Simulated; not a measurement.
# C2H7BSi: a spread of methods and bases

How do the results and run time of C2H7BSi respond when the settings are drawn wide?

Computed with an electronic-structure code, Gaussian basis. Level: the settings change from run to run.

## Step 1: The molecule

The geometry comes from an earlier relaxation with PBE0-D4 in a triple-zeta def2 set; it is a stationary point, not always the lowest conformer.

SMILES `CB1C[SiH2]1`, 11 atoms, charge 0, spin multiplicity 1.

Atoms are counted from 1 here; the program's logs count them from 0.

Bond lengths: C1–B2 1.549 Å, C1–H5 1.094 Å, C1–H6 1.093 Å, C1–H7 1.098 Å, B2–C3 1.504 Å, B2–Si4 1.932 Å, C3–Si4 1.980 Å, C3–H8 1.089 Å, C3–H9 1.093 Å, Si4–H10 1.481 Å, Si4–H11 1.488 Å. Angles: B2–C1–H5 112.1°, B2–C1–H6 113.9°, B2–C1–H7 107.9°, H5–C1–H6 109.5°, H5–C1–H7 105.2°, H6–C1–H7 107.7°, C1–B2–C3 136.9°, C1–B2–Si4 142.9°, C3–B2–Si4 69.1°, B2–C3–Si4 65.7°, B2–C3–H8 123.6°, B2–C3–H9 120.5°, Si4–C3–H8 137.1°, Si4–C3–H9 90.5°, H8–C3–H9 111.1°, B2–Si4–C3 45.2°, B2–Si4–H10 127.2°, B2–Si4–H11 122.0° and more.

## Step 2: B97M-V/6-31G

Options: a grid of angular degree 23.

The input, in.yaml:

```yaml
crystal:
  periodic: [false, false, false]
  atoms:
    - {symbol: C, position_ang: [-0.985145, 1.496552, -0.212078]}
    - {symbol: B, position_ang: [0.081227, 0.395945, 0.011253]}
    - {symbol: C, position_ang: [0.376146, -0.653123, 1.048351]}
    - {symbol: Si, position_ang: [0.870154, -1.170922, -0.797926]}
    - {symbol: H, position_ang: [-1.614874, 1.289117, -1.082009]}
    - {symbol: H, position_ang: [-1.617319, 1.684068, 0.659520]}
    - {symbol: H, position_ang: [-0.461181, 2.430547, -0.452482]}
    - {symbol: H, position_ang: [-0.341745, -0.974672, 1.801454]}
    - {symbol: H, position_ang: [1.401955, -0.829740, 1.382345]}
    - {symbol: H, position_ang: [2.284726, -1.602970, -0.720822]}
    - {symbol: H, position_ang: [0.071452, -2.121904, -1.617107]}
basis:
  gaussian: {orbitals: 6-31G, final_grid: {core_spheres: 8, valence_spheres: 7, degree: 23}}
hamiltonian: {xc: {name: B97M-V}}
```

The run is started by

```console
> dft run in.yaml --threads 2 --pin off --events-out ev --progress --plain --max-ram 4352MiB
```

The program printed:

```text
Functional definition: B97M-V
  name "B97M-V"
  cite "Mardirossian & Head-Gordon, J. Chem. Phys. 142, 074111 (2015) doi:10.1063/1.4907719"
  cite "Becke, J. Chem. Phys. 107, 8554 (1997) doi:10.1063/1.475007"
  cite "Vydrov & Van Voorhis, J. Chem. Phys. 133, 244103 (2010) doi:10.1063/1.3521275"
  # Of w^i u^j: cxij and so on, Table III.
  parameter cx00 = 1.000
  parameter cx01 = 1.308
  parameter cx02 = 1.901
  parameter cx10 = 0.416
  parameter cx11 = 3.070
  parameter css00 = 1.000
  parameter css02 = -1.855
  parameter css10 = -5.668
  parameter css32 = -20.497
  parameter css42 = -20.364
  parameter cos00 = 1.000
  parameter cos01 = 1.573
  parameter cos03 = -6.298
  parameter cos10 = 2.535
  parameter cos32 = -6.427
  parameter b = 6.0
  parameter c = 0.01
  gx(w, u) = cx00 + cx01*u + cx02*u^2 + (cx10 + cx11*u)*w
  gss(w, u) = css00 + css02*u^2 + css10*w + (css32*w^3 + css42*w^4)*u^2
  gos(w, u) = cos00 + cos01*u + cos03*u^3 + cos10*w + cos32*w^3*u^2
  exchange = spin_sum(e_x_unif_s*gx(b97_w, b97_u_x))
  correlation = spin_sum(e_c_pw_mod_same_spin*gss(b97_w, b97_u_same))
      + integral(e_c_pw_mod_opposite_spin*gos(b97_w_opposite, b97_u_opposite)) + vv10(b, c)
744 factors; integrals over basis functions are off by at most 1.9e-4 eV
mean field evaluation 1: about -10729.6036 eV, gradient 5.4e1 eV
mean field evaluation 2: about -10719.2401 eV, gradient 7.4e1 eV
mean field evaluation 4: about -10737.0389 eV, gradient 4.3e0 eV
mean field evaluation 8: about -10737.0852 eV, gradient 4.4e-2 eV
mean field -10737.08516569 eV, -394.5806019816 hartree, gradient 5.4e-5 eV, S^2 0.000000; 0 other end points of the search recorded, 0 dependent functions left out
reference -10737.08520945 eV, -394.5806035896 hartree; 19, 19 occupied and 35, 35 virtual orbitals, 744 factors
Total energy: -10737.08520945 eV, -394.5806035896 hartree
```

It took 1.9 s on 2 threads of Arm Neoverse V2, shared host.

## Step 3: revPBE/6-31G

Set apart from the defaults: charge +1, multiplicity 2, D4 dispersion.

in.yaml, as its differences from that of step 2:

```diff
@@ -15,3 +15,5 @@
 basis:
-  gaussian: {orbitals: 6-31G, final_grid: {core_spheres: 8, valence_spheres: 7, degree: 23}}
-hamiltonian: {xc: {name: B97M-V}}
+  gaussian: {orbitals: 6-31G}
+total_charge: 1
+magnetization: {spin_polarized: true, initial_magnetization: 1}
+hamiltonian: {xc: {name: revPBE}, dispersion: d4}
```

Same command.

The program printed:

```text
Functional definition: revPBE
  name "revPBE"
  cite "Zhang & Yang, Phys. Rev. Lett. 80, 890 (1998) doi:10.1103/PhysRevLett.80.890"
  cite "Perdew, Burke & Ernzerhof, Phys. Rev. Lett. 77, 3865 (1996) doi:10.1103/PhysRevLett.77.3865"
  parameter kappa = 1.245
  parameter beta = 0.06672455060314922
  exchange = pbe_x(kappa = kappa, mu = beta*pi^2/3)
  correlation = pbe_c(beta = beta)
744 factors; integrals over basis functions are off by at most 1.9e-4 eV
mean field evaluation 1: about -10711.8967 eV, gradient 5.6e1 eV
mean field evaluation 2: about -10675.3363 eV, gradient 8.5e1 eV
mean field evaluation 4: about -10727.3969 eV, gradient 7.2e0 eV
mean field evaluation 8: about -10727.7764 eV, gradient 1.7e-1 eV
mean field evaluation 16: about -10727.7576 eV, gradient 7.1e-5 eV
mean field -10727.75764542 eV, -394.2378219339 hartree, gradient 7.1e-5 eV, S^2 0.751703; 1 other end points of the search recorded, 0 dependent functions left out
reference -10727.75768653 eV, -394.2378234446 hartree; 19, 18 occupied and 35, 36 virtual orbitals, 744 factors
Total energy: -10728.27557756 eV, -394.2568555888 hartree
```

Wall time 1.4 s (2 threads of Arm Neoverse V2, shared host).

⟨S²⟩ 0.752.

## Step 4: r2SCAN50/6-31G*

Set apart from the defaults: charge -1, multiplicity 2, restricted open-shell orbitals, high accuracy.

in.yaml, as its differences from that of step 3:

```diff
@@ -15,5 +15,6 @@
 basis:
-  gaussian: {orbitals: 6-31G}
-total_charge: 1
-magnetization: {spin_polarized: true, initial_magnetization: 1}
-hamiltonian: {xc: {name: revPBE}, dispersion: d4}
+  gaussian: {orbitals: "6-31G*"}
+total_charge: -1
+magnetization: {spin_polarized: false, initial_magnetization: 1}
+hamiltonian: {xc: {name: r2SCAN50}}
+accuracy: high
```

Same command.

The program printed, cut to the lines that bear on the results:

```text
Functional definition: r2SCAN50
  name "r2SCAN50"
  cite "Bursch, Neugebauer, Ehlert & Grimme, J. Chem. Phys. 156, 134105 (2022) doi:10.1063/5.0086040"
  cite "Furness, Kaplan, Ning, Perdew & Sun, J. Phys. Chem. Lett. 11, 8208 (2020) doi:10.1021/acs.jpclett.0c02405"
  cite "Furness, Kaplan, Ning, Perdew & Sun, J. Phys. Chem. Lett. 11, 9248 (2020) doi:10.1021/acs.jpclett.0c03077"
  parent r2scan
[...]
1855 factors; integrals over basis functions are off by at most 3.6e-9 eV
[...]
mean field -10736.03132171 eV, -394.5418739295 hartree, gradient 4.9e-8 eV, S^2 0.750000; 0 other end points of the search recorded, 0 dependent functions left out
reference -10736.03132290 eV, -394.5418739732 hartree; 20, 19 occupied and 58, 59 virtual orbitals, 1855 factors
Total energy: -10736.03132290 eV, -394.5418739732 hartree
```

It took 14 s on 2 threads of Arm Neoverse V2, shared host; peak memory 0.5 GiB.

## Step 5: RPA/aug-cc-pVTZ

Set apart from the defaults: charge -1, multiplicity 2, relativity set to scalar.

in.yaml, as its differences from that of step 4:

```diff
@@ -15,6 +15,6 @@
 basis:
-  gaussian: {orbitals: "6-31G*"}
+  gaussian: {orbitals: aug-cc-pVTZ}
 total_charge: -1
-magnetization: {spin_polarized: false, initial_magnetization: 1}
-hamiltonian: {xc: {name: r2SCAN50}}
-accuracy: high
+magnetization: {spin_polarized: true, initial_magnetization: 1}
+hamiltonian: {xc: {name: HF}, pseudopotentials: {relativity: scalar}}
+correlation: {method: rpa}
```

The command is unchanged.

The program printed, cut to the lines that bear on the results:

```text
Functional definition: HF
  name "HF"
  cite "Fock, Z. Phys. 61, 126 (1930) doi:10.1007/BF01340294"
  parent pbe
[...]
1948 factors; integrals over basis functions are off by at most 9.1e-4 eV
[...]
a density is far from that of the atoms, so the factors are made again for it
2012 factors; integrals over basis functions are off by at most 8.9e-4 eV
[...]
mean field -10720.19372102 eV, -393.9598528391 hartree, gradient 3.6e-6 eV, S^2 0.750254; 14 other end points of the search recorded, 0 dependent functions left out
8 core orbitals not correlated: weight in the atoms' cores, before any rotation towards them, 1.000 or more for the frozen orbitals, at most 0.000 for the correlated occupied ones
reference -10720.19372102 eV, -393.9598528391 hartree; 12, 11 occupied and 329, 330 virtual orbitals, 2012 factors
Total energy: -10740.46832211 eV, -394.7049306865 hartree
Relativity: scalar
```

Run time: 3.4 min. Hardware: 2 threads of Arm Neoverse V2, shared host; peak memory 1.6 GiB.

⟨S²⟩ 0.750.

## Step 6: wB97X/def2-TZVPP

in.yaml, as its differences from that of step 5:

```diff
@@ -15,6 +15,3 @@
 basis:
-  gaussian: {orbitals: aug-cc-pVTZ}
-total_charge: -1
-magnetization: {spin_polarized: true, initial_magnetization: 1}
-hamiltonian: {xc: {name: HF}, pseudopotentials: {relativity: scalar}}
-correlation: {method: rpa}
+  gaussian: {orbitals: def2-TZVPP}
+hamiltonian: {xc: {name: wB97X}}
```

The command is unchanged.

The program printed, cut to the lines that bear on the results:

```text
Functional definition: wB97X
  name "wB97X"
  cite "Chai & Head-Gordon, J. Chem. Phys. 128, 084106 (2008) doi:10.1063/1.2834918"
  cite "Becke, J. Chem. Phys. 107, 8554 (1997) doi:10.1063/1.475007"
[...]
  # The coefficients of nought are those of the uniform gas.
[...]
      + exact_x_lr(omega)
[...]
      + integral(e_c_pw_opposite_spin*poly(b97_u_opposite, 1, cos1, cos2, cos3, cos4))
1233 factors; their error is unknown
323 factors; integrals over basis functions are off by at most 9.1e-6 eV
[...]
mean field -10740.94043841 eV, -394.7222806407 hartree, gradient 6.1e-5 eV, S^2 0.000000; 0 other end points of the search recorded, 0 dependent functions left out
reference -10740.94040114 eV, -394.7222792709 hartree; 19, 19 occupied and 214, 214 virtual orbitals, 1233 factors
Total energy: -10740.94040114 eV, -394.7222792709 hartree
```

Wall time 9.5 s (2 threads of Arm Neoverse V2, shared host); peak memory 0.5 GiB.

## Step 7: B97M-V/def2-SVPD

in.yaml, as its differences from that of step 6:

```diff
@@ -15,3 +15,4 @@
 basis:
-  gaussian: {orbitals: def2-TZVPP}
-hamiltonian: {xc: {name: wB97X}}
+  gaussian: {orbitals: def2-SVPD}
+hamiltonian: {xc: {name: B97M-V}}
+output: {forces: true}
```

Launched as before.

The program printed, cut to the lines that bear on the results:

```text
Functional definition: B97M-V
  name "B97M-V"
  cite "Mardirossian & Head-Gordon, J. Chem. Phys. 142, 074111 (2015) doi:10.1063/1.4907719"
  cite "Becke, J. Chem. Phys. 107, 8554 (1997) doi:10.1063/1.475007"
  cite "Vydrov & Van Voorhis, J. Chem. Phys. 133, 244103 (2010) doi:10.1063/1.3521275"
  # Of w^i u^j: cxij and so on, Table III.
[...]
  gx(w, u) = cx00 + cx01*u + cx02*u^2 + (cx10 + cx11*u)*w
  gss(w, u) = css00 + css02*u^2 + css10*w + (css32*w^3 + css42*w^4)*u^2
  gos(w, u) = cos00 + cos01*u + cos03*u^3 + cos10*w + cos32*w^3*u^2
[...]
      + integral(e_c_pw_mod_opposite_spin*gos(b97_w_opposite, b97_u_opposite)) + vv10(b, c)
1173 factors; their error is unknown
[...]
mean field -10734.46188908 eV, -394.4841983440 hartree, gradient 8.7e-6 eV, S^2 0.000000; 0 other end points of the search recorded, 0 dependent functions left out
[...]
Atom 1 at     0.081227     0.395945     0.011253 Å, force    -0.096774     0.170262    -0.006658 eV/Å
Atom 2 at     0.376146    -0.653123     1.048351 Å, force     0.113811    -0.037119    -0.033480 eV/Å
Atom 3 at     0.870154    -1.170922    -0.797926 Å, force     0.017598     0.045085    -0.092236 eV/Å
Atom 4 at    -1.614874     1.289117    -1.082009 Å, force    -0.056169     0.015322    -0.068362 eV/Å
Atom 5 at    -1.617319     1.684068     0.659520 Å, force    -0.067689     0.032316     0.080459 eV/Å
Atom 6 at    -0.461181     2.430547    -0.452482 Å, force     0.002851     0.069617    -0.024495 eV/Å
Atom 7 at    -0.341745    -0.974672     1.801454 Å, force    -0.102093    -0.062378     0.114772 eV/Å
Atom 8 at     1.401955    -0.829740     1.382345 Å, force     0.035945     0.010906     0.073116 eV/Å
Atom 9 at     2.284726    -1.602970    -0.720822 Å, force     0.082299    -0.050537     0.011992 eV/Å
Atom 10 at     0.071452    -2.121904    -1.617107 Å, force    -0.060579    -0.087457    -0.044898 eV/Å
Dipole moment:    -0.043798     0.079294     0.086436 e Å
```

Wall time 10 s (2 threads of Arm Neoverse V2, shared host).

Largest force 0.196 eV/Å, dipole 0.60 D.

## Step 8: r2SCAN50/aug-cc-pVTZ

This run has charge +1, multiplicity 2, atoms shaken by 0.15 Å, relativity set to scalar.

The input, in.yaml:

```yaml
crystal:
  periodic: [false, false, false]
  atoms:
    - {symbol: C, position_ang: [-0.677831, 1.576447, -0.339014]}
    - {symbol: B, position_ang: [0.159551, 0.292335, -0.035096]}
    - {symbol: C, position_ang: [0.495514, -0.610820, 1.043404]}
    - {symbol: Si, position_ang: [0.967403, -1.199737, -0.957375]}
    - {symbol: H, position_ang: [-1.716762, 1.217243, -1.398867]}
    - {symbol: H, position_ang: [-1.808361, 1.537945, 0.533940]}
    - {symbol: H, position_ang: [-0.761792, 2.437634, -0.747470]}
    - {symbol: H, position_ang: [-0.157026, -1.185104, 1.666903]}
    - {symbol: H, position_ang: [1.434157, -0.965069, 1.285210]}
    - {symbol: H, position_ang: [2.380477, -1.500458, -0.702576]}
    - {symbol: H, position_ang: [-0.022021, -2.091787, -1.593317]}
basis:
  gaussian: {orbitals: aug-cc-pVTZ}
total_charge: 1
magnetization: {spin_polarized: true, initial_magnetization: 1}
hamiltonian: {xc: {name: r2SCAN50}, pseudopotentials: {relativity: scalar}}
```

Launched as before.

The program printed, cut to the lines that bear on the results:

```text
Functional definition: r2SCAN50
  name "r2SCAN50"
  cite "Bursch, Neugebauer, Ehlert & Grimme, J. Chem. Phys. 156, 134105 (2022) doi:10.1063/5.0086040"
  cite "Furness, Kaplan, Ning, Perdew & Sun, J. Phys. Chem. Lett. 11, 8208 (2020) doi:10.1021/acs.jpclett.0c02405"
  cite "Furness, Kaplan, Ning, Perdew & Sun, J. Phys. Chem. Lett. 11, 9248 (2020) doi:10.1021/acs.jpclett.0c03077"
  parent r2scan
[...]
1540 factors; their error is unknown
[...]
mean field -10742.04956807 eV, -394.7630404040 hartree, gradient 4.5e-5 eV, S^2 0.774322; 2 other end points of the search recorded, 0 dependent functions left out
reference -10742.04957950 eV, -394.7630408241 hartree; 19, 18 occupied and 330, 331 virtual orbitals, 1540 factors
Total energy: -10742.04957950 eV, -394.7630408241 hartree
Relativity: scalar
```

Run time: 94 s. Hardware: 2 threads of Arm Neoverse V2, shared host; peak memory 1.1 GiB.

⟨S²⟩ 0.774.

## Step 9: BHLYP/def2-mTZVP

This run has atoms shaken by 0.15 Å, D3(BJ) dispersion, high accuracy.

The input, in.yaml:

```yaml
crystal:
  periodic: [false, false, false]
  atoms:
    - {symbol: C, position_ang: [-0.536067, 1.361436, -0.226199]}
    - {symbol: B, position_ang: [0.103603, 0.390995, -0.036450]}
    - {symbol: C, position_ang: [0.112246, -0.913979, 1.004405]}
    - {symbol: Si, position_ang: [0.529903, -1.155556, -0.804231]}
    - {symbol: H, position_ang: [-1.442850, 1.146513, -1.065318]}
    - {symbol: H, position_ang: [-1.571954, 1.550765, 0.802883]}
    - {symbol: H, position_ang: [-0.269638, 2.346675, -0.535520]}
    - {symbol: H, position_ang: [-0.388755, -0.888978, 1.777867]}
    - {symbol: H, position_ang: [1.293589, -0.697483, 1.453326]}
    - {symbol: H, position_ang: [2.176354, -1.646006, -0.887787]}
    - {symbol: H, position_ang: [0.029990, -2.146907, -1.532901]}
basis:
  gaussian: {orbitals: def2-mTZVP}
hamiltonian: {xc: {name: BHLYP}, dispersion: d3bj}
accuracy: high
```

Same command.

The program printed:

```text
Functional definition: BHLYP
  name "BHLYP"
  cite "Becke, J. Chem. Phys. 98, 1372 (1993) doi:10.1063/1.464304"
  cite "Becke, Phys. Rev. A 38, 3098 (1988) doi:10.1103/PhysRevA.38.3098"
  cite "Lee, Yang & Parr, Phys. Rev. B 37, 785 (1988) doi:10.1103/PhysRevB.37.785"
  parameter a = 0.5
  exchange = (1 - a)*b88_x + a*exact_x
  correlation = lyp_c
2159 factors; integrals over basis functions are off by at most 3.8e-9 eV
mean field evaluation 1: about -10720.1735 eV, gradient 6.7e1 eV
mean field evaluation 2: about -10717.2893 eV, gradient 7.0e1 eV
mean field evaluation 4: about -10731.3935 eV, gradient 1.9e0 eV
mean field evaluation 8: about -10731.4010 eV, gradient 9.9e-2 eV
mean field evaluation 16: about -10731.4011 eV, gradient 1.3e-4 eV
mean field -10731.40107326 eV, -394.3717154375 hartree, gradient 7.3e-8 eV, S^2 0.000000; 0 other end points of the search recorded, 0 dependent functions left out
reference -10731.40110496 eV, -394.3717166024 hartree; 19, 19 occupied and 81, 81 virtual orbitals, 2159 factors
Total energy: -10731.73427362 eV, -394.3839603248 hartree
```

It took 4.2 s on 2 threads of Arm Neoverse V2, shared host.

## Step 10: B97/def2-SVPD

Set apart from the defaults: the search for lower states set to full.

The input, in.yaml:

```yaml
crystal:
  periodic: [false, false, false]
  atoms:
    - {symbol: C, position_ang: [-0.985145, 1.496552, -0.212078]}
    - {symbol: B, position_ang: [0.081227, 0.395945, 0.011253]}
    - {symbol: C, position_ang: [0.376146, -0.653123, 1.048351]}
    - {symbol: Si, position_ang: [0.870154, -1.170922, -0.797926]}
    - {symbol: H, position_ang: [-1.614874, 1.289117, -1.082009]}
    - {symbol: H, position_ang: [-1.617319, 1.684068, 0.659520]}
    - {symbol: H, position_ang: [-0.461181, 2.430547, -0.452482]}
    - {symbol: H, position_ang: [-0.341745, -0.974672, 1.801454]}
    - {symbol: H, position_ang: [1.401955, -0.829740, 1.382345]}
    - {symbol: H, position_ang: [2.284726, -1.602970, -0.720822]}
    - {symbol: H, position_ang: [0.071452, -2.121904, -1.617107]}
basis:
  gaussian: {orbitals: def2-SVPD}
hamiltonian: {xc: {name: B97}}
scf: {lower_state_search: full}
output: {forces: true}
```

Same command.

The program printed, cut to the lines that bear on the results:

```text
Functional definition: B97
  name "B97"
  cite "Becke, J. Chem. Phys. 107, 8554 (1997) doi:10.1063/1.475007"
[...]
      + integral(e_c_pw_opposite_spin*poly(b97_u_opposite, cos0, cos1, cos2))
1182 factors; their error is unknown
[...]
mean field -10734.27632890 eV, -394.4773791332 hartree, gradient 6.0e-5 eV, S^2 0.000000; 0 other end points of the search recorded, 0 dependent functions left out
[...]
reference -10734.27636307 eV, -394.4773803888 hartree; 19, 19 occupied and 121, 121 virtual orbitals, 1182 factors
Total energy: -10734.27636307 eV, -394.4773803888 hartree
Atom 0 at    -0.985145     1.496552    -0.212078 Å, force     0.018627    -0.044265     0.019271 eV/Å
Atom 1 at     0.081227     0.395945     0.011253 Å, force     0.049342     0.176077    -0.027708 eV/Å
Atom 2 at     0.376146    -0.653123     1.048351 Å, force    -0.021477     0.016595     0.102959 eV/Å
Atom 3 at     0.870154    -1.170922    -0.797926 Å, force     0.135054    -0.189860    -0.338344 eV/Å
Atom 4 at    -1.614874     1.289117    -1.082009 Å, force    -0.191643    -0.046056    -0.254296 eV/Å
Atom 5 at    -1.617319     1.684068     0.659520 Å, force    -0.194742     0.066414     0.255349 eV/Å
Atom 6 at    -0.461181     2.430547    -0.452482 Å, force     0.138629     0.269536    -0.069815 eV/Å
Atom 7 at    -0.341745    -0.974672     1.801454 Å, force    -0.225177    -0.104332     0.233791 eV/Å
Atom 8 at     1.401955    -0.829740     1.382345 Å, force     0.253441    -0.035834     0.136781 eV/Å
Atom 9 at     2.284726    -1.602970    -0.720822 Å, force     0.098832    -0.033475    -0.002816 eV/Å
Atom 10 at     0.071452    -2.121904    -1.617107 Å, force    -0.060887    -0.074798    -0.055172 eV/Å
Dipole moment:    -0.022817     0.033148     0.055102 e Å
```

Run time: 7 s. Hardware: 2 threads of Arm Neoverse V2, shared host.

Largest force 0.411 eV/Å, dipole 0.33 D.

## Step 11: The runs in one table

```
               level  charge  multiplicity  geometry  functions  energy (eV)     time
        B97M-V/6-31G       0             1   relaxed         54   -10737.085    1.9 s
        revPBE/6-31G       1             2   relaxed         54   -10728.276    1.4 s
     r2SCAN50/6-31G*      -1             2   relaxed         78   -10736.031     14 s
     RPA/aug-cc-pVTZ      -1             2   relaxed        349   -10740.468  3.4 min
    wB97X/def2-TZVPP       0             1   relaxed        233   -10740.940    9.5 s
    B97M-V/def2-SVPD       0             1   relaxed        140   -10734.462     10 s
r2SCAN50/aug-cc-pVTZ       1             2    shaken        349   -10742.050     94 s
    BHLYP/def2-mTZVP       0             1    shaken        100   -10731.734    4.2 s
       B97/def2-SVPD       0             1   relaxed        140   -10734.276      7 s
```

## Step 12: What came out

| quantity | value |
| --- | --- |
| runs | 9 |
| quickest | revPBE/6-31G, 1.4 s |
| slowest | RPA/aug-cc-pVTZ, 3.4 min |
| spread of total energies, same state and geometry | 6.7 eV |
| dipole, same state and geometry | 0.33 to 0.60 D |

In words: Run time spans a factor of 146, from revPBE/6-31G to RPA/aug-cc-pVTZ. The jobs differ in tasks and options as well as level. The totals spread over 7 eV; they can't be compared across methods or bases. At the PBE0-D4/def2-TZVP geometry and in the same state, runs without warnings or point charges leave forces up to 0.41 eV/Å (B97/def2-SVPD).
